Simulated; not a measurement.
# HfO2: Se on a O site

Aim: put Se on a O site into a supercell of HfO2 (Fm-3m host), relax it, and see where its spin, its levels and any extra charge sit.

Computed with an electronic-structure code (DFT PBE, scalar-relativistic, plane waves, PAW, unless a step's input says otherwise).

## Step 1: Starting point

The structure is cubic, space group Fm-3m (No. 225). The conventional cell has a = 5.115 Å, b = 5.115 Å, c = 5.115 Å, α = 90.00°, β = 90.00°, γ = 90.00°. Hf (site symmetry m-3m) has 8 O at 2.21 Å in its first shell of neighbours. O (site symmetry -43m) has 4 Hf at 2.21 Å in its first shell of neighbours.

Structure file:

```
Hf O
1.0
    -5.11500    5.11500    0.00000
     0.00000    5.11500    5.11500
     2.55750    7.67250   -5.11500
Hf O
12 24
Direct
  0.00000 0.00000 0.00000
  0.66667 0.33333 0.33333
  0.33333 0.66667 0.66667
  0.50000 0.50000 0.00000
  0.16667 0.83333 0.33333
  0.83333 0.16667 0.66667
  0.00000 0.50000 0.00000
  0.66667 0.83333 0.33333
  0.33333 0.16667 0.66667
  0.50000 0.00000 0.00000
  0.16667 0.33333 0.33333
  0.83333 0.66667 0.66667
  0.79167 0.33333 0.08333
  0.45833 0.66667 0.41667
  0.12500 0.00000 0.75000
  0.29167 0.83333 0.08333
  0.95833 0.16667 0.41667
  0.62500 0.50000 0.75000
  0.79167 0.83333 0.08333
  0.45833 0.16667 0.41667
  0.12500 0.50000 0.75000
  0.29167 0.33333 0.08333
  0.95833 0.66667 0.41667
  0.62500 0.00000 0.75000
  0.37500 0.00000 0.25000
  0.04167 0.33333 0.58333
  0.70833 0.66667 0.91667
  0.87500 0.50000 0.25000
  0.54167 0.83333 0.58333
  0.20833 0.16667 0.91667
  0.37500 0.50000 0.25000
  0.04167 0.83333 0.58333
  0.70833 0.16667 0.91667
  0.87500 0.00000 0.25000
  0.54167 0.33333 0.58333
  0.20833 0.66667 0.91667
```

The runs take a perfect supercell of 36 atoms; the defect goes to fractional position (0.792, 0.333, 0.083).

## Step 2: The perfect supercell

Contents of input.yaml:

```yaml
crystal:
  lattice:
    - [-5.115, 5.115, 0.0]
    - [0.0, 5.115, 5.115]
    - [2.5575, 7.6725, -5.115]
  atoms:
    - { symbol: Hf, position: [0.0, 0.0, 0.0] }
    - { symbol: Hf, position: [0.666667, 0.333333, 0.333333] }
    - { symbol: Hf, position: [0.333333, 0.666667, 0.666667] }
    - { symbol: Hf, position: [0.5, 0.5, 0.0] }
    - { symbol: Hf, position: [0.166667, 0.833333, 0.333333] }
    - { symbol: Hf, position: [0.833333, 0.166667, 0.666667] }
    - { symbol: Hf, position: [0.0, 0.5, 0.0] }
    - { symbol: Hf, position: [0.666667, 0.833333, 0.333333] }
    - { symbol: Hf, position: [0.333333, 0.166667, 0.666667] }
    - { symbol: Hf, position: [0.5, 0.0, 0.0] }
    - { symbol: Hf, position: [0.166667, 0.333333, 0.333333] }
    - { symbol: Hf, position: [0.833333, 0.666667, 0.666667] }
    - { symbol: O, position: [0.791667, 0.333333, 0.083333] }
    - { symbol: O, position: [0.458333, 0.666667, 0.416667] }
    - { symbol: O, position: [0.125, 0.0, 0.75] }
    - { symbol: O, position: [0.291667, 0.833333, 0.083333] }
    - { symbol: O, position: [0.958333, 0.166667, 0.416667] }
    - { symbol: O, position: [0.625, 0.5, 0.75] }
    - { symbol: O, position: [0.791667, 0.833333, 0.083333] }
    - { symbol: O, position: [0.458333, 0.166667, 0.416667] }
    - { symbol: O, position: [0.125, 0.5, 0.75] }
    - { symbol: O, position: [0.291667, 0.333333, 0.083333] }
    - { symbol: O, position: [0.958333, 0.666667, 0.416667] }
    - { symbol: O, position: [0.625, 0.0, 0.75] }
    - { symbol: O, position: [0.375, 0.0, 0.25] }
    - { symbol: O, position: [0.041667, 0.333333, 0.583333] }
    - { symbol: O, position: [0.708333, 0.666667, 0.916667] }
    - { symbol: O, position: [0.875, 0.5, 0.25] }
    - { symbol: O, position: [0.541667, 0.833333, 0.583333] }
    - { symbol: O, position: [0.208333, 0.166667, 0.916667] }
    - { symbol: O, position: [0.375, 0.5, 0.25] }
    - { symbol: O, position: [0.041667, 0.833333, 0.583333] }
    - { symbol: O, position: [0.708333, 0.166667, 0.916667] }
    - { symbol: O, position: [0.875, 0.0, 0.25] }
    - { symbol: O, position: [0.541667, 0.333333, 0.583333] }
    - { symbol: O, position: [0.208333, 0.666667, 0.916667] }
basis:
  ecutwfc: 420
  fft_grid_basis: typed
kpoints:
  mp_grid: { grid: [2, 2, 2] }
hamiltonian:
  xc: pbe
  pseudopotentials: { kind: paw }
scf:
  occupations: { method: gaussian, width: 0.05 }
output:
  forces: true
  stress: false
  eigenvalues: true
  bader: false
  write_density: true
  volumetric_format: npy
```

Command:

```bash
> dft run input.yaml --threads 4 --pin off --max-ram 10240MiB --backend cpu --events-out ev --progress --plain --runs-dir out
```

Standard output, cut to the lines that bear on the results:

```text
Warning: the atoms were moved onto the symmetric positions of the space group found under crystal.symmetry.tolerance 1.0e-5 (fractional; no operation is sought that the atoms, as they stand in a round, miss by more than twice it, and no atom is moved by as much as it), and the run uses [...]
Warning: RAYON_NUM_THREADS=4 ignored (pool sized by the plan → 4); use --threads N
[...]
Pseudopotentials: kind: paw
Pseudopotential: Hf, paw, valence charge 26, recommended cutoff 420 eV (normal), Hf.paw
Pseudopotential: O, paw, valence charge 6, recommended cutoff 420 eV (normal), O.paw
Functional definition: PBE
[...]
Crystal: 36 atoms, lattice volume = 401.475 Å³
Basis set: ecut = 420 eV, 7857 PW (Γ), exchange–correlation on 100×100×128 points (8 copies of the dense FFT grid, shifted against one another)
[...]
SCF iter   1: F=—  HF=-202336.879085 eV  |F-HF|=—  |Δ(HF+E_count)|=         —  Δρ=2.33e-3  dr2=1.57e-2  ethr=1.77e-3  ⟨swp⟩=5.3  Hψ=5219  notcnv=0  defer=58
[...]
SCF iter   7: F=-202336.888793 eV  HF=-202336.888793 eV  |F-HF|=2.94e-8  |Δ(HF+E_count)|=   2.90e-6  Δρ=3.38e-6  dr2=2.23e-8  ethr=2.19e-11  ⟨swp⟩=7.8  Hψ=7944  notcnv=0
[...]
SCF converged after 7 iterations
Free energy (F): -202336.888793 eV
[...]
E sigma→0 (E₀):  -202336.888793 eV
Fermi energy:    17.385146 eV
[...]
--- Forces (eV/Å), atoms counted from 1 ---
  atom   1  Hf    -0.00000000     0.00000000     0.00000000
  atom   2  Hf    -0.00000000     0.00000000     0.00000000
  atom   3  Hf     0.00000000    -0.00000000     0.00000000
  atom   4  Hf    -0.00000000    -0.00000000     0.00000000
  atom   5  Hf     0.00000000    -0.00000000     0.00000000
  atom   6  Hf    -0.00000000     0.00000000     0.00000000
  atom   7  Hf    -0.00000000     0.00000000     0.00000000
  atom   8  Hf    -0.00000000     0.00000000     0.00000000
[...]
--- Band table (eV; the first three rows and the last of 6) ---
[...]
```

Run time: 12 s. Hardware: 4 threads of Arm Neoverse V1, shared host; peak memory 2.3 GiB.

(Part 1 of 4 ends here.)
